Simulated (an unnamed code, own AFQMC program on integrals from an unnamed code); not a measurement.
# SiGeH₇ (doublet): AFQMC on the coupled-cluster ladder at distance Si1–H5 along a hydrogen transfer = 1.751 Å, cc-pVDZ

Aim: compute SiGeH₇ (doublet) with auxiliary-field quantum Monte Carlo on the same integrals as coupled cluster, and set the energies side by side.

Computed with the unnamed code, Gaussian basis, and an in-house AFQMC program on its integrals; all values are calculated. Level: cc-pVDZ, frozen cores.

The runs, in order: PBE (unrestricted); r2SCAN (unrestricted); CCSD(T) on UHF; PBE0 (unrestricted); B3LYP (unrestricted); wB97M-V (unrestricted); CCSDT(Q) on UHF; B2PLYP (unrestricted); CCSD(T) on UHF; CCSD(T) on UHF; PBE (unrestricted); r2SCAN (unrestricted); PBE0 (unrestricted); B3LYP (unrestricted); wB97M-V (unrestricted); B2PLYP (unrestricted); Phaseless AFQMC, single-determinant trial on UHF.

36 further runs of the same task are left out: 4 that didn't finish, 32 set aside as unsound or not needed.

## (1) The geometry

The geometry derives from fragments relaxed apart (PBE0/def2-TZVP) and kept rigid, so it is no stationary point. A hydrogen atom is moved between rigid fragments. No spin-orbit coupling is included. The filled d shell of Ge may be among the frozen orbitals whatever the setting's name suggests; the logs give the count.

9 atoms, charge 0, spin multiplicity 2.

Atoms are counted from 1 here; the program's logs count them from 0.

Bond lengths: Si1–H2 1.485 Å, Si1–H3 1.485 Å, Si1–H4 1.485 Å, H5–Ge6 1.729 Å, Ge6–H7 1.539 Å, Ge6–H8 1.539 Å, Ge6–H9 1.539 Å. Angles: H2–Si1–H3 109.5°, H2–Si1–H4 109.5°, H3–Si1–H4 109.5°, H5–Ge6–H7 107.7°, H5–Ge6–H8 107.7°, H5–Ge6–H9 107.7°, H7–Ge6–H8 111.2°, H7–Ge6–H9 111.2°, H8–Ge6–H9 111.2°.

## (2) PBE (unrestricted)

in.yaml

```yaml
crystal:
  periodic: [false, false, false]
  atoms:
    - {symbol: Si, position_ang: [-2.458648, 0.000000, 0.000000]}
    - {symbol: H, position_ang: [-2.953520, 1.399708, 0.000001]}
    - {symbol: H, position_ang: [-2.953520, -0.699854, 1.212183]}
    - {symbol: H, position_ang: [-2.953520, -0.699854, -1.212182]}
    - {symbol: H, position_ang: [-0.707648, 0.000000, 0.000000]}
    - {symbol: Ge, position_ang: [1.021352, 0.000000, 0.000000]}
    - {symbol: H, position_ang: [1.490020, -1.465915, 0.000000]}
    - {symbol: H, position_ang: [1.490020, 0.732958, -1.269520]}
    - {symbol: H, position_ang: [1.490020, 0.732958, 1.269519]}
basis:
  gaussian: {orbitals: cc-pVDZ}
magnetization: {spin_polarized: true, initial_magnetization: 1}
hamiltonian: {xc: {name: PBE}}
output: {orbitals: {seedname: orbitals}}
```

Run with:

```
> dft run in.yaml --threads 1 --pin off --events-out ev --progress --plain --max-ram 8192MiB --backend cpu
```

The program printed:

```text
Functional definition: PBE
  name "PBE"
  cite "Perdew, Burke & Ernzerhof, Phys. Rev. Lett. 77, 3865 (1996) doi:10.1103/PhysRevLett.77.3865"
  parent pbe
  parameter kappa = 0.804
  parameter beta = 0.06672455060314922
  exchange = pbe_x(kappa = kappa, mu = beta*pi^2/3)
  correlation = pbe_c(beta = beta)
1019 factors; their error is unknown
mean field evaluation 1: about -64492.2316 eV, gradient 1.1e1 eV
mean field evaluation 2: about -64493.0677 eV, gradient 4.9e0 eV
mean field evaluation 4: about -64493.2540 eV, gradient 1.5e-1 eV
mean field evaluation 8: about -64493.2439 eV, gradient 7.2e-2 eV
mean field evaluation 16: about -64493.2440 eV, gradient 2.2e-5 eV
mean field -64493.24396363 eV, -2370.0830005725 hartree, gradient 2.2e-5 eV, S^2 0.752453; 0 other end points of the search recorded, 0 dependent functions left out
reference -64493.24400727 eV, -2370.0830021765 hartree; 27, 26 occupied and 53, 54 virtual orbitals, 1019 factors
Total energy: -64493.24400727 eV, -2370.0830021765 hartree
```

Wall time 2.5 s (1 thread of AMD EPYC 7R13 (Zen 3), shared host); peak memory 1.7 GiB.

From the report: ⟨S²⟩ of the determinant 0.752 (pure doublet: 0.75).

## (3) r2SCAN (unrestricted)

in.yaml, as its differences from that of step 2:

```diff
@@ -15,3 +15,2 @@
 magnetization: {spin_polarized: true, initial_magnetization: 1}
-hamiltonian: {xc: {name: PBE}}
-output: {orbitals: {seedname: orbitals}}
+hamiltonian: {xc: {name: r2SCAN}}
```

The command is unchanged.

The program printed:

```text
Functional definition: r2SCAN
  name "r2SCAN"
  cite "Furness, Kaplan, Ning, Perdew & Sun, J. Phys. Chem. Lett. 11, 8208 (2020) doi:10.1021/acs.jpclett.0c02405"
  cite "Furness, Kaplan, Ning, Perdew & Sun, J. Phys. Chem. Lett. 11, 9248 (2020) doi:10.1021/acs.jpclett.0c03077"
  parent r2scan
  parameter k0 = 0.174
  parameter k1 = 0.065
  parameter a1 = 4.9479
  exchange = r2scan_x(k0 = k0, k1 = k1, a1 = a1)
  correlation = r2scan_c
1019 factors; their error is unknown
mean field evaluation 1: about -64504.7280 eV, gradient 8.3e0 eV
mean field evaluation 2: about -64505.2407 eV, gradient 3.0e0 eV
mean field evaluation 4: about -64505.3065 eV, gradient 2.5e-1 eV
mean field evaluation 8: about -64505.2981 eV, gradient 3.0e-2 eV
mean field evaluation 16: about -64505.2981 eV, gradient 5.7e-5 eV
mean field -64505.29807629 eV, -2370.5259810424 hartree, gradient 5.7e-5 eV, S^2 0.757549; 0 other end points of the search recorded, 0 dependent functions left out
reference -64505.29809014 eV, -2370.5259815514 hartree; 27, 26 occupied and 53, 54 virtual orbitals, 1019 factors
Total energy: -64505.29809014 eV, -2370.5259815514 hartree
```

Run time: 4.7 s. Hardware: 1 thread of AMD EPYC 7R13 (Zen 3), shared host; peak memory 1.7 GiB.

From the report: ⟨S²⟩ of the determinant 0.758 (pure doublet: 0.75).

## (4) CCSD(T) on UHF

in.yaml, as its differences from that of step 3:

```diff
@@ -15,2 +15,2 @@
 magnetization: {spin_polarized: true, initial_magnetization: 1}
-hamiltonian: {xc: {name: r2SCAN}}
+correlation: {method: ccsd_t, electrons: outside_noble_gas, hamiltonian_folder: ham}
```

Run with:

```
> dft run in.yaml --threads 1 --pin off --events-out ev --progress --plain --max-ram 24576MiB --backend cuda --devices 0, --max-vram 18GiB
```

The program printed, shortened:

```text
Functional definition: HF
  name "HF"
  cite "Fock, Z. Phys. 61, 126 (1930) doi:10.1007/BF01340294"
  parent pbe
[...]
808 factors; integrals over basis functions are off by at most 1.3e-3 eV
[...]
mean field -64443.05464821 eV, -2368.2385772504 hartree, gradient 4.5e-6 eV, S^2 0.772655; 0 other end points of the search recorded, 0 dependent functions left out
19 core orbitals not correlated: weight in the atoms' cores, before any rotation towards them, 0.999 or more for the frozen orbitals, at most 0.000 for the correlated occupied ones
reference -64443.05464821 eV, -2368.2385772504 hartree; 8, 7 occupied and 53, 54 virtual orbitals, 808 factors
second order -5.97254821 eV of doubles, -0.00000000 eV of singles
cycle   1  -7.08561254 eV  change    -1.1e0 eV  update   7.8e-2
[...]
cycle   9  -7.50549621 eV  change    1.2e-5 eV  update   1.1e-5
perturbative correction -0.16195125 eV, -0.0059515988 hartree
Total energy: -64450.72209568 eV, -2368.5203507477 hartree
```

Wall time 8 s (1 × NVIDIA H100 80GB HBM3 with 1 thread of AMD EPYC 7R13 (Zen 3), shared host); peak host memory 1.7 GiB.

From the report: ⟨S²⟩ of the determinant 0.773 (pure doublet: 0.75); correlation -7.6674 eV; T1 0.013; largest double amplitude 0.03.

This run also writes the integrals to the folder ham.

## (5) PBE0 (unrestricted)

in.yaml, as its differences from that of step 4:

```diff
@@ -15,2 +15,3 @@
 magnetization: {spin_polarized: true, initial_magnetization: 1}
-correlation: {method: ccsd_t, electrons: outside_noble_gas, hamiltonian_folder: ham}
+hamiltonian: {xc: {name: PBE0}}
+output: {orbitals: {seedname: orbitals}}
```

Run with:

```
> dft run in.yaml --threads 1 --pin off --events-out ev --progress --plain --max-ram 8192MiB --backend cpu
```

The program printed:

```text
Functional definition: PBE0
  name "PBE0"
  cite "Adamo & Barone, J. Chem. Phys. 110, 6158 (1999) doi:10.1063/1.478522"
  cite "Perdew, Burke & Ernzerhof, Phys. Rev. Lett. 77, 3865 (1996) doi:10.1103/PhysRevLett.77.3865"
  parent pbe
  parameter a = 0.25
  parameter kappa = 0.804
  parameter beta = 0.06672455060314922
  exchange = (1 - a)*pbe_x(kappa = kappa, mu = beta*pi^2/3) + a*exact_x
  correlation = pbe_c(beta = beta)
808 factors; integrals over basis functions are off by at most 1.3e-3 eV
mean field evaluation 1: about -64495.4298 eV, gradient 6.2e0 eV
mean field evaluation 2: about -64495.7035 eV, gradient 2.0e0 eV
mean field evaluation 4: about -64495.7284 eV, gradient 8.4e-1 eV
mean field evaluation 8: about -64495.7858 eV, gradient 1.6e-2 eV
mean field evaluation 16: about -64495.7859 eV, gradient 2.5e-5 eV
mean field -64495.78585213 eV, -2370.1764132521 hartree, gradient 2.5e-5 eV, S^2 0.755034; 0 other end points of the search recorded, 0 dependent functions left out
reference -64495.78588502 eV, -2370.1764144605 hartree; 27, 26 occupied and 53, 54 virtual orbitals, 808 factors
Total energy: -64495.78588502 eV, -2370.1764144605 hartree
```

It took 3.6 s on 1 thread of AMD EPYC 7R13 (Zen 3), shared host; peak memory 1.7 GiB.

From the report: ⟨S²⟩ of the determinant 0.755 (pure doublet: 0.75).

## (6) B3LYP (unrestricted)

in.yaml, as its differences from that of step 5:

```diff
@@ -15,3 +15,2 @@
 magnetization: {spin_polarized: true, initial_magnetization: 1}
-hamiltonian: {xc: {name: PBE0}}
-output: {orbitals: {seedname: orbitals}}
+hamiltonian: {xc: {name: B3LYP}}
```

Same command.

The program printed, shortened:

```text
Functional definition: B3LYP
  name "B3LYP"
  cite "Stephens, Devlin, Chabalowski & Frisch, J. Phys. Chem. 98, 11623 (1994) doi:10.1021/j100096a001"
  cite "Becke, Phys. Rev. A 38, 3098 (1988) doi:10.1103/PhysRevA.38.3098"
  cite "Lee, Yang & Parr, Phys. Rev. B 37, 785 (1988) doi:10.1103/PhysRevB.37.785"
  cite "Vosko, Wilk & Nusair, Can. J. Phys. 58, 1200 (1980) doi:10.1139/p80-159"
[...]
808 factors; integrals over basis functions are off by at most 1.3e-3 eV
[...]
mean field -64508.54970601 eV, -2370.6454762303 hartree, gradient 3.1e-5 eV, S^2 0.753390; 0 other end points of the search recorded, 0 dependent functions left out
reference -64508.55000178 eV, -2370.6454870999 hartree; 27, 26 occupied and 53, 54 virtual orbitals, 808 factors
Total energy: -64508.55000178 eV, -2370.6454870999 hartree
```

Run time: 3.4 s. Hardware: 1 thread of AMD EPYC 7R13 (Zen 3), shared host; peak memory 1.7 GiB.

From the report: ⟨S²⟩ of the determinant 0.753 (pure doublet: 0.75).

## (7) wB97M-V (unrestricted)

in.yaml, as its differences from that of step 6:

```diff
@@ -15,2 +15,3 @@
 magnetization: {spin_polarized: true, initial_magnetization: 1}
-hamiltonian: {xc: {name: B3LYP}}
+hamiltonian: {xc: {name: wB97M-V}}
+output: {orbitals: {seedname: orbitals}}
```

Same command.

The program printed, shortened:

```text
Functional definition: wB97M-V
  name "wB97M-V"
  cite "Mardirossian & Head-Gordon, J. Chem. Phys. 144, 214110 (2016) doi:10.1063/1.4952647"
  cite "Becke, J. Chem. Phys. 107, 8554 (1997) doi:10.1063/1.475007"
  cite "Vydrov & Van Voorhis, J. Chem. Phys. 133, 244103 (2010) doi:10.1063/1.3521275"
  # Of w^i u^j: cxij and so on, Table III.
[...]
  gx(w, u) = 1 - cx + cx01*u + cx10*w
  gss(w, u) = css00 + css04*u^4 + css10*w + css20*w^2 + css43*w^4*u^3
  gos(w, u) = cos00 + cos10*w + (cos20 + cos21*u)*w^2 + (cos60 + cos61*u)*w^6
[...]
      + integral(e_c_pw_mod_opposite_spin*gos(b97_w_opposite, b97_u_opposite)) + vv10(b, c)
808 factors; integrals over basis functions are off by at most 1.3e-3 eV
283 factors; integrals over basis functions are off by at most 9.1e-6 eV
[...]
mean field -64501.60790937 eV, -2370.3903699093 hartree, gradient 3.4e-5 eV, S^2 0.754149; 0 other end points of the search recorded, 0 dependent functions left out
reference -64501.60795763 eV, -2370.3903716826 hartree; 27, 26 occupied and 53, 54 virtual orbitals, 808 factors
Total energy: -64501.60795763 eV, -2370.3903716826 hartree
```

Wall time 12 s (1 thread of AMD EPYC 7R13 (Zen 3), shared host); peak memory 1.7 GiB.

From the report: ⟨S²⟩ of the determinant 0.754 (pure doublet: 0.75).

## (8) CCSDT(Q) on UHF

in.yaml, as its differences from that of step 7:

```diff
@@ -15,3 +15,2 @@
 magnetization: {spin_polarized: true, initial_magnetization: 1}
-hamiltonian: {xc: {name: wB97M-V}}
-output: {orbitals: {seedname: orbitals}}
+correlation: {method: ccsdt_q, electrons: outside_noble_gas}
```

Run with:

```
> dft run in.yaml --threads 1 --pin off --events-out ev --progress --plain --max-ram 24576MiB --backend cuda --devices 0, --max-vram 18GiB
```

The program printed, shortened:

```text
Functional definition: HF
  name "HF"
  cite "Fock, Z. Phys. 61, 126 (1930) doi:10.1007/BF01340294"
  parent pbe
[...]
1572 factors; integrals over basis functions are off by at most 2.2e-7 eV
[...]
mean field -64443.05480255 eV, -2368.2385829222 hartree, gradient 1.8e-6 eV, S^2 0.772655; 0 other end points of the search recorded, 0 dependent functions left out
19 core orbitals not correlated: weight in the atoms' cores, before any rotation towards them, 0.999 or more for the frozen orbitals, at most 0.000 for the correlated occupied ones
reference -64443.05480255 eV, -2368.2385829222 hartree; 8, 7 occupied and 53, 54 virtual orbitals, 1572 factors
second order -5.97261347 eV of doubles, -0.00000000 eV of singles
cycle   1  -7.08560267 eV  change    -1.1e0 eV  update   8.5e-2
[...]
cycle  14  -7.70421300 eV  change   -1.4e-6 eV  update   5.1e-7
perturbative correction -0.00530380 eV, -0.0001949112 hartree
Total energy: -64450.76431935 eV, -2368.5219024391 hartree
```

Wall time 21 s (1 × NVIDIA H100 80GB HBM3 with 1 thread of AMD EPYC 7R13 (Zen 3), shared host); peak host memory 1.7 GiB.

From the report: ⟨S²⟩ of the determinant 0.773 (pure doublet: 0.75); correlation -7.7095 eV; T1 0.013; largest double amplitude 0.03.

## (9) B2PLYP (unrestricted)

in.yaml, as its differences from that of step 8:

```diff
@@ -15,2 +15,3 @@
 magnetization: {spin_polarized: true, initial_magnetization: 1}
-correlation: {method: ccsdt_q, electrons: outside_noble_gas}
+hamiltonian: {xc: {name: B2PLYP}}
+correlation: {electrons: outside_noble_gas}
```

Run with:

```
> dft run in.yaml --threads 1 --pin off --events-out ev --progress --plain --max-ram 8192MiB --backend cpu
```

The program printed, shortened:

```text
Functional definition: B2PLYP
  name "B2PLYP"
  cite "Grimme, J. Chem. Phys. 124, 034108 (2006) doi:10.1063/1.2148954"
  cite "Becke, Phys. Rev. A 38, 3098 (1988) doi:10.1103/PhysRevA.38.3098"
  cite "Lee, Yang & Parr, Phys. Rev. B 37, 785 (1988) doi:10.1103/PhysRevB.37.785"
[...]
808 factors; integrals over basis functions are off by at most 1.3e-3 eV
[...]
mean field -64488.98945764 eV, -2369.9266503612 hartree, gradient 3.8e-6 eV, S^2 0.759016; 0 other end points of the search recorded, 0 dependent functions left out
19 core orbitals not correlated: weight in the atoms' cores, before any rotation towards them, 0.999 or more for the frozen orbitals, at most 0.001 for the correlated occupied ones
reference -64488.98964707 eV, -2369.9266573225 hartree; 8, 7 occupied and 53, 54 virtual orbitals, 808 factors
second order -7.47955142 eV of doubles, -0.00000000 eV of singles
Total energy: -64491.00912595 eV, -2370.0008718026 hartree
```

Run time: 3.6 s. Hardware: 1 thread of AMD EPYC 7R13 (Zen 3), shared host; peak memory 1.7 GiB.

From the report: ⟨S²⟩ of the determinant 0.759 (pure doublet: 0.75).

## (10) CCSD(T) on UHF

in.yaml, as its differences from that of step 9:

```diff
@@ -13,5 +13,4 @@
 basis:
-  gaussian: {orbitals: cc-pVDZ}
+  gaussian: {orbitals: def2-TZVPP}
 magnetization: {spin_polarized: true, initial_magnetization: 1}
-hamiltonian: {xc: {name: B2PLYP}}
-correlation: {electrons: outside_noble_gas}
+correlation: {method: ccsd_t, electrons: outside_noble_gas}
```

Run with:

```
> dft run in.yaml --threads 1 --pin off --events-out ev --progress --plain --max-ram 24576MiB --backend cuda --devices 0, --max-vram 18GiB
```

The program printed, shortened:

```text
Functional definition: HF
  name "HF"
  cite "Fock, Z. Phys. 61, 126 (1930) doi:10.1007/BF01340294"
  parent pbe
[...]
1086 factors; integrals over basis functions are off by at most 1.0e-3 eV
[...]
mean field -64444.36165114 eV, -2368.2866087222 hartree, gradient 3.0e-6 eV, S^2 0.773538; 0 other end points of the search recorded, 0 dependent functions left out
19 core orbitals not correlated: weight in the atoms' cores, before any rotation towards them, 1.000 or more for the frozen orbitals, at most 0.000 for the correlated occupied ones
reference -64444.36165114 eV, -2368.2866087222 hartree; 8, 7 occupied and 161, 162 virtual orbitals, 1086 factors
second order -7.38870638 eV of doubles, -0.00000000 eV of singles
cycle   1  -8.44489294 eV  change    -1.1e0 eV  update   7.9e-2
[...]
cycle   9  -8.86744486 eV  change    1.1e-5 eV  update   1.6e-5
perturbative correction -0.25152296 eV, -0.0092432982 hartree
Total energy: -64453.48061896 eV, -2368.6217246085 hartree
```

Wall time 11 s (1 × NVIDIA H100 80GB HBM3 with 1 thread of AMD EPYC 7R13 (Zen 3), shared host); peak host memory 1.7 GiB.

From the report: ⟨S²⟩ of the determinant 0.774 (pure doublet: 0.75); correlation -9.1190 eV; T1 0.014; largest double amplitude 0.03.

## (11) CCSD(T) on UHF

in.yaml, as its differences from that of step 10:

```diff
@@ -13,3 +13,3 @@
 basis:
-  gaussian: {orbitals: def2-TZVPP}
+  gaussian: {orbitals: "def2-QZVPP.json"}
 magnetization: {spin_polarized: true, initial_magnetization: 1}
```

The command is unchanged.

The program printed, shortened:

```text
Functional definition: HF
  name "HF"
  cite "Fock, Z. Phys. 61, 126 (1930) doi:10.1007/BF01340294"
  parent pbe
[...]
2220 factors; integrals over basis functions are off by at most 1.1e-3 eV
[...]
mean field -64445.76994857 eV, -2368.3383626982 hartree, gradient 1.1e-6 eV, S^2 0.773855; 0 other end points of the search recorded, 0 dependent functions left out
19 core orbitals not correlated: weight in the atoms' cores, before any rotation towards them, 1.000 or more for the frozen orbitals, at most 0.000 for the correlated occupied ones
reference -64445.76994857 eV, -2368.3383626982 hartree; 8, 7 occupied and 342, 343 virtual orbitals, 2220 factors
second order -7.86967552 eV of doubles, -0.00000000 eV of singles
cycle   1  -8.81355101 eV  change   -9.4e-1 eV  update   7.8e-2
[...]
cycle  10  -9.23711118 eV  change    1.1e-5 eV  update   7.1e-6
perturbative correction -0.28100445 eV, -0.0103267229 hartree
Total energy: -64455.28806420 eV, -2368.6881469960 hartree
```

Run time: 42 s. Hardware: 1 × NVIDIA H100 80GB HBM3 with 1 thread of AMD EPYC 7R13 (Zen 3), shared host; peak host memory 1.7 GiB.

From the report: ⟨S²⟩ of the determinant 0.774 (pure doublet: 0.75); correlation -9.5181 eV; T1 0.015; largest double amplitude 0.03.

## (12) PBE (unrestricted)

in.yaml, as its differences from that of step 11:

```diff
@@ -13,4 +13,5 @@
 basis:
-  gaussian: {orbitals: "def2-QZVPP.json"}
+  gaussian: {orbitals: def2-TZVP}
 magnetization: {spin_polarized: true, initial_magnetization: 1}
-correlation: {method: ccsd_t, electrons: outside_noble_gas}
+hamiltonian: {xc: {name: PBE}}
+output: {orbitals: {seedname: orbitals}}
```

Same command.

The program printed:

```text
Functional definition: PBE
  name "PBE"
  cite "Perdew, Burke & Ernzerhof, Phys. Rev. Lett. 77, 3865 (1996) doi:10.1103/PhysRevLett.77.3865"
  parent pbe
  parameter kappa = 0.804
  parameter beta = 0.06672455060314922
  exchange = pbe_x(kappa = kappa, mu = beta*pi^2/3)
  correlation = pbe_c(beta = beta)
918 factors; their error is unknown
mean field evaluation 1: about -64493.0615 eV, gradient 2.0e1 eV
mean field evaluation 2: about -64493.7409 eV, gradient 2.1e1 eV
mean field evaluation 4: about -64494.6105 eV, gradient 4.8e-1 eV
mean field evaluation 8: about -64494.5942 eV, gradient 5.1e-2 eV
mean field evaluation 16: about -64494.5942 eV, gradient 4.9e-5 eV
mean field -64494.59422626 eV, -2370.1326218090 hartree, gradient 4.9e-5 eV, S^2 0.752792; 0 other end points of the search recorded, 0 dependent functions left out
reference -64494.59427438 eV, -2370.1326235774 hartree; 27, 26 occupied and 100, 101 virtual orbitals, 918 factors
Total energy: -64494.59427438 eV, -2370.1326235774 hartree
```

It took 8 s on 1 × NVIDIA H100 80GB HBM3 with 1 thread of AMD EPYC 7R13 (Zen 3), shared host; peak host memory 1.7 GiB.

From the report: ⟨S²⟩ of the determinant 0.753 (pure doublet: 0.75).

## (13) r2SCAN (unrestricted)

in.yaml, as its differences from that of step 12:

```diff
@@ -15,3 +15,2 @@
 magnetization: {spin_polarized: true, initial_magnetization: 1}
-hamiltonian: {xc: {name: PBE}}
-output: {orbitals: {seedname: orbitals}}
+hamiltonian: {xc: {name: r2SCAN}}
```

The command is unchanged.

The program printed:

```text
Functional definition: r2SCAN
  name "r2SCAN"
  cite "Furness, Kaplan, Ning, Perdew & Sun, J. Phys. Chem. Lett. 11, 8208 (2020) doi:10.1021/acs.jpclett.0c02405"
  cite "Furness, Kaplan, Ning, Perdew & Sun, J. Phys. Chem. Lett. 11, 9248 (2020) doi:10.1021/acs.jpclett.0c03077"
  parent r2scan
  parameter k0 = 0.174
  parameter k1 = 0.065
  parameter a1 = 4.9479
  exchange = r2scan_x(k0 = k0, k1 = k1, a1 = a1)
  correlation = r2scan_c
918 factors; their error is unknown
mean field evaluation 1: about -64505.7422 eV, gradient 1.5e1 eV
mean field evaluation 2: about -64506.2752 eV, gradient 1.4e1 eV
mean field evaluation 4: about -64506.6551 eV, gradient 5.3e-1 eV
mean field evaluation 8: about -64506.6417 eV, gradient 8.2e-2 eV
mean field evaluation 16: about -64506.6417 eV, gradient 3.0e-5 eV
mean field -64506.64170501 eV, -2370.5753584869 hartree, gradient 3.0e-5 eV, S^2 0.758158; 0 other end points of the search recorded, 0 dependent functions left out
reference -64506.64172190 eV, -2370.5753591076 hartree; 27, 26 occupied and 100, 101 virtual orbitals, 918 factors
Total energy: -64506.64172190 eV, -2370.5753591076 hartree
```

Run time: 9 s. Hardware: 1 × NVIDIA H100 80GB HBM3 with 1 thread of AMD EPYC 7R13 (Zen 3), shared host; peak host memory 1.7 GiB.

From the report: ⟨S²⟩ of the determinant 0.758 (pure doublet: 0.75).

(Part 1 of 2 ends here.)
